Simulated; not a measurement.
# V3PdBr: a trial structure relaxed

Aim: relax a trial structure of V3PdBr and see where it ends.

Program: an electronic-structure code. Level of theory: DFT PBE, scalar-relativistic, plane waves, PAW. These are calculated values, not measurements.

1 further run of the same task is left out (it didn't finish).

## Step 1: The structure to begin with

Symmetry: Pm-3m, No. 221, cubic system. The conventional cell has a = 4.536 Å, b = 4.536 Å, c = 4.536 Å, α = 90.00°, β = 90.00°, γ = 90.00°. Around V (site symmetry 4/mmm) lie 2 Br at 2.27 Å. Pd (site symmetry m-3m) is surrounded by 12 V at 3.21 Å. Br (site symmetry m-3m) has 6 V at 2.27 Å as nearest neighbours.

As a file:

```cif
data_structure
_symmetry_space_group_name_H-M 'P 1'
_symmetry_Int_Tables_number 1
_cell_length_a 4.5362
_cell_length_b 4.5362
_cell_length_c 4.5362
_cell_angle_alpha 90.000
_cell_angle_beta 90.000
_cell_angle_gamma 90.000
_cell_volume 93.34
loop_
_atom_site_label
_atom_site_type_symbol
_atom_site_fract_x
_atom_site_fract_y
_atom_site_fract_z
_atom_site_occupancy
V1 V 0.50000 0.00000 0.50000 1
V2 V 0.00000 0.50000 0.50000 1
V3 V 0.50000 0.50000 0.00000 1
Pd1 Pd 0.00000 0.00000 0.00000 1
Br1 Br 0.50000 0.50000 0.50000 1
```

The cell is invented: species swapped into a database cell of Y3PbC (Pm-3m, No. 221), with V on the Y sites, Pd on the Pb sites and Br on the C sites. The dimensions are guesses.

## Step 2: Probe: one point on a coarse mesh

File input.yaml:

```yaml
crystal:
  lattice:
    - [4.53617298, 0.0, 0.0]
    - [0.0, 4.53617298, 0.0]
    - [0.0, 0.0, 4.53617298]
  atoms:
    - { symbol: V, position: [0.5, 0.0, 0.5], spin: 2.0 }
    - { symbol: V, position: [0.0, 0.5, 0.5], spin: 2.0 }
    - { symbol: V, position: [0.5, 0.5, 0.0], spin: 2.0 }
    - { symbol: Pd, position: [0.0, 0.0, 0.0] }
    - { symbol: Br, position: [0.5, 0.5, 0.5] }
basis:
  ecutwfc: 420
kpoints:
  mp_grid: { grid: [4, 4, 4] }
hamiltonian:
  xc: pbe
scf:
  occupations: { method: gaussian, width: 0.1 }
  lower_state_search: "off"
output:
  forces: true
  stress: true
  eigenvalues: true
  populations: true
magnetization:
  spin_polarized: true
```

On the command line:

```console
> dft run input.yaml --threads 1 --pin off --max-ram 2048MiB --backend cpu --events-out ev --progress --plain --runs-dir out
```

The log of the run:

```text
Warning: RAYON_NUM_THREADS=1 ignored (pool sized by the plan → 1); use --threads N
Engine: dft, aarch64-unknown-linux-gnu
Pseudopotentials: kind: paw
Pseudopotential: V, paw, valence charge 13, recommended cutoff 420 eV (normal), V.paw
Pseudopotential: Pd, paw, valence charge 18, recommended cutoff 420 eV (normal), Pd.paw
Pseudopotential: Br, paw, valence charge 7, recommended cutoff 420 eV (normal), Br.paw
Functional definition: PBE
  parameter kappa = 0.804
  parameter beta = 0.06672455060314922
  exchange = pbe_x(kappa = kappa, mu = beta*pi^2/3)
  correlation = pbe_c(beta = beta)
Crystal: 5 atoms, lattice volume = 93.340 Å³
Basis set: ecut = 420 eV, 1839 PW (Γ), exchange–correlation on 64×64×64 points (8 copies of the dense FFT grid, shifted against one another)
Bands: 42, of which v1, the nominal top of the filled ones, is band 32 counted from 1 (31 counted from 0)
Symmetry: 48 space group operations
Space group: Pm-3m (ITA 221), of the structure as read, at distance tolerance 4.5e-5 Å
Magnetic group: BNS 221.92 (UNI 1594), of the structure as read, at distance tolerance 4.5e-5 Å
k-points: 10 of 64
Non-local potential: V, projectors of the file, l = 0: 3, l = 1: 2, l = 2: 3, l = 3: 1
Non-local potential: Pd, projectors of the file, l = 0: 2, l = 1: 2, l = 2: 2, l = 3: 1
Non-local potential: Br, projectors of the file, l = 0: 2, l = 1: 2, l = 2: 2
PAW form: soft (Blöchl's): semilocal exchange-correlation on the pseudo side does not see the compensation charge
PAW one-centre angular grid: V, 590 points (default); XC on 64 Gauss nodes
PAW one-centre angular grid: Pd, 590 points (default); XC on 64 Gauss nodes
PAW one-centre angular grid: Br, 110 points (default); XC on 64 Gauss nodes
Initial density: superposition of atomic densities (chi_scale 0.1, normalization cell, long waves kept (reshape's long-wave potential 0.00 eV rms))
Starting moments: Σ|m| = 6 μB on 3 of 5 sites
Initial wavefunctions: pseudopotential atomic-orbital guess
Functional: x = pbe(κ = 0.804, μ = 0.2195149727645171), c = pbe(β = 0.06672455060314922)
SCF iter   1: F=—  HF=-18507.233305 eV  |F-HF|=—  |Δ(HF+E_count)|=         —  Δρ=2.67e-1 (↑2.67e-1 ↓2.53e-1)  dr2=5.03e2  dr2_m=2.39e-1  M=5.482 μB ∫|m|=6.326 μB  β_m=1.00  ethr=3.10e-3  ⟨swp⟩=6.1  Hψ=3052  notcnv=0
preconditioner: auto → Kerker (q_TF=auto, 2.562 Å⁻¹)  [metal: Δε(μ)=0.009 eV  Ē_g=5.120 eV  σ=0.100 eV  W_gap=0.05  n_scr=26 (ndim 8)  ℏωp=21.7 eV  f_vac=0.000  D(μ)=5.56/eV (n_scr^D=56)]
spin=Collinear: Kerker preconditioning applied to the charge; magnetization (m = ρ↑ − ρ↓) channel mixes plain (no charge-response kernel on spin).
SCF iter   2: F=—  HF=-18500.824174 eV  |F-HF|=—  |Δ(HF+E_count)|=    6.41e0  Δρ=1.59e-1 (↑1.59e-1 ↓8.39e-2)  dr2=6.43e1  dr2_m=2.19e0  M=3.283 μB ∫|m|=3.437 μB  β_m=0.30  ethr=3.10e-3  ⟨swp⟩=4.0  Hψ=2441  notcnv=0  defer=50
preconditioner: auto → Resta (q_TF=auto, 2.562 Å⁻¹)  ε∞=8.6  [insulator: Δε(μ)=0.197 eV  Ē_g=7.896 eV  σ=0.100 eV  W_gap=0.75  n_scr=26 (ndim 8)  ℏωp=21.7 eV  f_vac=0.000  D(μ)=2.19/eV (n_scr^D=18)  ε∞_Penn≈8.6]
spin=Collinear: Resta preconditioning applied to the charge; magnetization (m = ρ↑ − ρ↓) channel mixes plain (no charge-response kernel on spin).
SCF iter   3: F=—  HF=-18492.498619 eV  |F-HF|=—  |Δ(HF+E_count)|=    8.33e0  Δρ=9.05e-2 (↑9.05e-2 ↓5.11e-2)  dr2=2.60e1  dr2_m=6.35e-1  M=3.704 μB ∫|m|=3.878 μB  β_m=0.30  ethr=3.10e-3  ⟨swp⟩=2.9  Hψ=1875  notcnv=0  defer=63
SCF iter   4: F=—  HF=-18488.573094 eV  |F-HF|=—  |Δ(HF+E_count)|=    3.93e0  Δρ=2.49e-2 (↑2.49e-2 ↓1.29e-2)  dr2=2.73e0  dr2_m=9.95e-2  M=4.345 μB ∫|m|=4.506 μB  β_m=1.00  ethr=3.10e-3  ⟨swp⟩=2.9  Hψ=1814  notcnv=0  defer=48
SCF iter   5: F=—  HF=-18488.256100 eV  |F-HF|=—  |Δ(HF+E_count)|=   3.17e-1  Δρ=8.19e-3 (↑5.31e-3 ↓8.19e-3)  dr2=2.01e-1  dr2_m=1.73e-2  M=4.678 μB ∫|m|=4.810 μB  β_m=1.00  ethr=3.10e-3  ⟨swp⟩=2.2  Hψ=1163  notcnv=0  defer=40
SCF iter   6: F=—  HF=-18488.267583 eV  |F-HF|=—  |Δ(HF+E_count)|=   1.15e-2  Δρ=1.15e-2 (↑1.15e-2 ↓9.93e-3)  dr2=4.74e-1  dr2_m=2.73e-2  M=5.047 μB ∫|m|=5.154 μB  β_m=1.00  ethr=3.14e-4  ⟨swp⟩=2.1  Hψ=1407  notcnv=0  defer=41
SCF iter   7: F=—  HF=-18488.238827 eV  |F-HF|=—  |Δ(HF+E_count)|=   2.88e-2  Δρ=4.07e-3 (↑3.59e-3 ↓4.07e-3)  dr2=6.06e-2  dr2_m=2.48e-3  M=4.956 μB ∫|m|=5.071 μB  β_m=0.30  ethr=3.14e-4  ⟨swp⟩=2.0  Hψ=1209  notcnv=0  defer=41
SCF iter   8: F=—  HF=-18488.246922 eV  |F-HF|=—  |Δ(HF+E_count)|=   8.10e-3  Δρ=2.53e-3 (↑2.53e-3 ↓2.36e-3)  dr2=2.42e-2  dr2_m=7.42e-4  M=5.006 μB ∫|m|=5.119 μB  β_m=0.30  ethr=9.47e-5  ⟨swp⟩=2.0  Hψ=1135  notcnv=0  defer=40
Mixer restart at iter 8: flushing history
spin-set hold released at iteration 8 (site moments contracting): the magnetisation degrees of freedom join the quasi-Newton model from the next iteration; the mixer history was flushed
SCF iter   9: F=—  HF=-18488.251496 eV  |F-HF|=—  |Δ(HF+E_count)|=   4.57e-3  Δρ=2.07e-3 (↑2.07e-3 ↓9.27e-4)  dr2=3.58e-3  dr2_m=1.06e-3  M=4.976 μB ∫|m|=5.092 μB  β_m=0.37  ethr=3.78e-5  ⟨swp⟩=1.9  Hψ=988  notcnv=0  defer=40
SCF iter  10: F=—  HF=-18488.255739 eV  |F-HF|=—  |Δ(HF+E_count)|=   4.24e-3  Δρ=1.47e-3 (↑1.47e-3 ↓8.89e-4)  dr2=1.49e-3  dr2_m=6.24e-4  M=4.985 μB ∫|m|=5.101 μB  β_m=0.29  ethr=5.60e-6  ⟨swp⟩=2.0  Hψ=1016  notcnv=0  defer=39
SCF iter  11: F=—  HF=-18488.258937 eV  |F-HF|=—  |Δ(HF+E_count)|=   3.20e-3  Δρ=1.18e-3 (↑1.18e-3 ↓4.51e-4)  dr2=5.10e-4  dr2_m=4.24e-4  M=4.974 μB ∫|m|=5.091 μB  β_m=0.54  ethr=2.34e-6  ⟨swp⟩=2.0  Hψ=1002  notcnv=0  defer=39
SCF iter  12: F=—  HF=-18488.260753 eV  |F-HF|=—  |Δ(HF+E_count)|=   1.82e-3  Δρ=3.86e-4 (↑3.86e-4 ↓1.55e-4)  dr2=6.27e-5  dr2_m=5.19e-5  M=4.965 μB ∫|m|=5.083 μB  β_m=0.75  ethr=7.97e-7  ⟨swp⟩=2.0  Hψ=1366  notcnv=0  defer=39
SCF iter  13: F=—  HF=-18488.260805 eV  |F-HF|=—  |Δ(HF+E_count)|=   5.22e-5  Δρ=4.67e-5 (↑4.67e-5 ↓3.09e-5)  dr2=1.11e-6  dr2_m=1.02e-6  M=4.962 μB ∫|m|=5.080 μB  β_m=0.87  ethr=9.80e-8  ⟨swp⟩=2.0  Hψ=1435  notcnv=0  defer=42
SCF iter  14: F=—  HF=-18488.260806 eV  |F-HF|=—  |Δ(HF+E_count)|=   1.08e-6  Δρ=1.16e-5 (↑7.90e-6 ↓1.16e-5)  dr2=3.45e-7  dr2_m=3.77e-8  M=4.962 μB ∫|m|=5.080 μB  β_m=0.94  ethr=1.73e-9  ⟨swp⟩=2.0  Hψ=1236  notcnv=0  defer=42
SCF iter  15: F=-18488.260806 eV  HF=-18488.260806 eV  |F-HF|=1.84e-9  |Δ(HF+E_count)|=   6.56e-8  Δρ=3.48e-6 (↑3.48e-6 ↓1.34e-6)  dr2=9.97e-9  dr2_m=3.07e-9  M=4.961 μB ∫|m|=5.079 μB  ethr=1.56e-10  ⟨swp⟩=9.1  Hψ=3330  notcnv=0
SCF 1 converged in 15 iterations: F = -18488.260806 eV  dr2 = 9.97e-9
SCF converged after 15 iterations
Magnetization: 4.9613 μB (34.4806 up, 29.5194 down)
Absolute magnetization: 5.0796 μB (∫|ρ↑−ρ↓|, with the PAW one-centre terms)
Spin contamination: 0.0451 ħ² per cell (⟨S²⟩ above its minimum at these occupations)
Per-site moments (μB) at R_I (Å): [(1.2431928372188896, 0.9355856771250001), (1.243192837218891, 0.9355856771250001), (1.24319283721889, 0.9355856771250001), (0.23405944183413777, 1.3231179533521906), (-0.004490403487678129, 0.9355856771250001)]
Free energy (F): -18488.260806 eV
Harris-Foulkes:  -18488.260806 eV  (|F-HF|=1.84e-9)
Internal energy: -18488.246439 eV  (E = F + TS)
E sigma→0 (E₀):  -18488.253622 eV
Entropy (-TS):   -0.014367 eV (-2.873 meV/atom)
Fermi energy:    12.179507 eV
--- Per-component energies (eV) ---
  E_band       = -882.990521
  E_kinetic    = 1651.817858
  E_local      = -6128.721610  (includes V_loc(G=0)·N_el)
  E_nonlocal   = 162.446465
  E_hartree    = 2590.084680
  E_xc         = -818.870281
  E_vxc        = -803.848231  (∫ρ·V_xc dr)
  E_paw        = -9342.520833  (= ΣΔE_a)
  E_vpaw       = -944.858483  (= ΣTr[D̂ρ^β])
  E_aug_tail   = 0.000951  (compensation charges beyond the density's cutoff)
  E_ewald      = -6602.483667
  E_smearing   = -0.014367  (= −TS)
  E_closure    = -0.000000  (closes the sum)
  Σ components = -18488.260806   (vs F -18488.260806, Δ=0.00e0)
--- Forces (eV/Å), atoms counted from 1 ---
  atom   1  V     -0.00000000    -0.00000000     0.00000000
  atom   2  V      0.00000000    -0.00000000     0.00000000
  atom   3  V      0.00000000    -0.00000000    -0.00000000
  atom   4  Pd     0.00000000     0.00000000     0.00000000
  atom   5  Br     0.00000000    -0.00000000    -0.00000000
  max |Σ_I F_I| component: 8.36e-29 eV/Å
--- Stress (GPa, compression-positive) ---
       -3.501262       0.000000       0.000000
       -0.000000      -3.501262      -0.000000
        0.000000       0.000000      -3.501262
  P = ⅓ Tr σ = -3.5013 GPa (-35.013 kbar)
--- Band table (eV; the first three rows and the last of 20) ---
  k-point 0 ↑: bands = ["-71.6847", "-52.8031", "-52.7813", "-52.7813", "-37.3972", "-37.3972", "-37.3972", "-26.7876", "-26.7876", "-26.7876", "-26.6339", "-26.6339", "-26.6339", "-26.6241", "-26.6241", "-26.6241", "-7.5610", "5.2261", "5.2261", "5.2261", "7.4861", "9.1446", "9.1446", "9.2485", "9.2485", "9.2485", "10.5953", "10.5953", "10.5953", "11.0680", "11.0680", "11.7950", "11.7950", "12.7962", "12.8565", "12.8565", "12.8565", "13.0927", "13.0927", "13.0927", "14.4615", "15.9541"]
  k-point 1 ↑: bands = ["-71.6847", "-52.8003", "-52.7841", "-52.7812", "-37.3973", "-37.3972", "-37.3972", "-26.7818", "-26.7818", "-26.7802", "-26.6368", "-26.6367", "-26.6367", "-26.6344", "-26.6271", "-26.6271", "-7.4008", "4.1490", "5.0843", "5.0843", "8.0398", "9.3415", "9.3585", "9.4304", "9.6325", "9.6325", "10.3849", "10.6405", "10.6405", "11.1264", "11.3748", "11.6577", "11.7991", "12.4740", "12.4740", "12.5688", "12.8290", "12.9105", "12.9105", "13.0932", "14.2170", "14.9253"]
  k-point 2 ↑: bands = ["-71.6847", "-52.7958", "-52.7887", "-52.7812", "-37.3974", "-37.3972", "-37.3972", "-26.7754", "-26.7754", "-26.7712", "-26.6510", "-26.6415", "-26.6415", "-26.6348", "-26.6286", "-26.6286", "-7.2302", "3.3194", "4.9568", "4.9568", "8.8834", "9.5244", "9.5679", "9.8665", "9.9189", "10.2460", "10.2460", "10.4185", "10.4185", "10.6245", "11.1865", "11.5197", "11.9265", "12.1773", "12.3074", "12.3074", "12.6364", "12.6364", "12.8040", "13.0937", "13.8266", "15.3660"]
  k-point 9 ↓: bands = ["-71.4706", "-51.3864", "-51.3864", "-51.3864", "-37.1801", "-37.1801", "-37.1801", "-25.6745", "-25.4086", "-25.4086", "-25.2440", "-25.2440", "-25.2440", "-25.1553", "-25.1553", "-25.1553", "-6.4794", "3.4060", "3.4060", "3.4060", "9.9126", "9.9126", "9.9126", "10.0966", "10.5391", "10.5391", "12.0291", "12.0291", "12.0291", "12.6392", "12.6392", "12.6392", "12.9395", "12.9395", "12.9395", "13.8358", "13.8358", "14.4321", "14.4321", "14.4321", "15.6369", "15.6369"]
--- Löwdin populations: 5 sites ---
  site symbol       q [e]    m [muB]
     0      V     12.9064     1.6148
     1      V     12.9064     1.6148
     2      V     12.9064     1.6148
     3     Pd     17.3565     0.2004
     4     Br      6.5147    -0.0576
  spilling = 0.022024 (of n_electrons = 64.000000)
```

It took 10 s on 1 thread of Arm Neoverse V1, shared host; peak memory 0.37 GiB.

Site by site:

```csv
atom,moment in the atom's sphere (μB),Löwdin electrons
V1,1.24,12.91
V2,1.24,12.91
V3,1.24,12.91
Pd4,0.23,17.36
Br5,0.00,6.51
```

The Löwdin counts miss 1.41 of the 64 electrons, which the atomic orbitals do not span, so they are no charges.

The probe gives pressure -3.5 GPa, largest force 0.00 eV/Å, gap on this mesh none (metal). The relaxation goes to the converged mesh at once.

(Continued in part 2 of 2.)
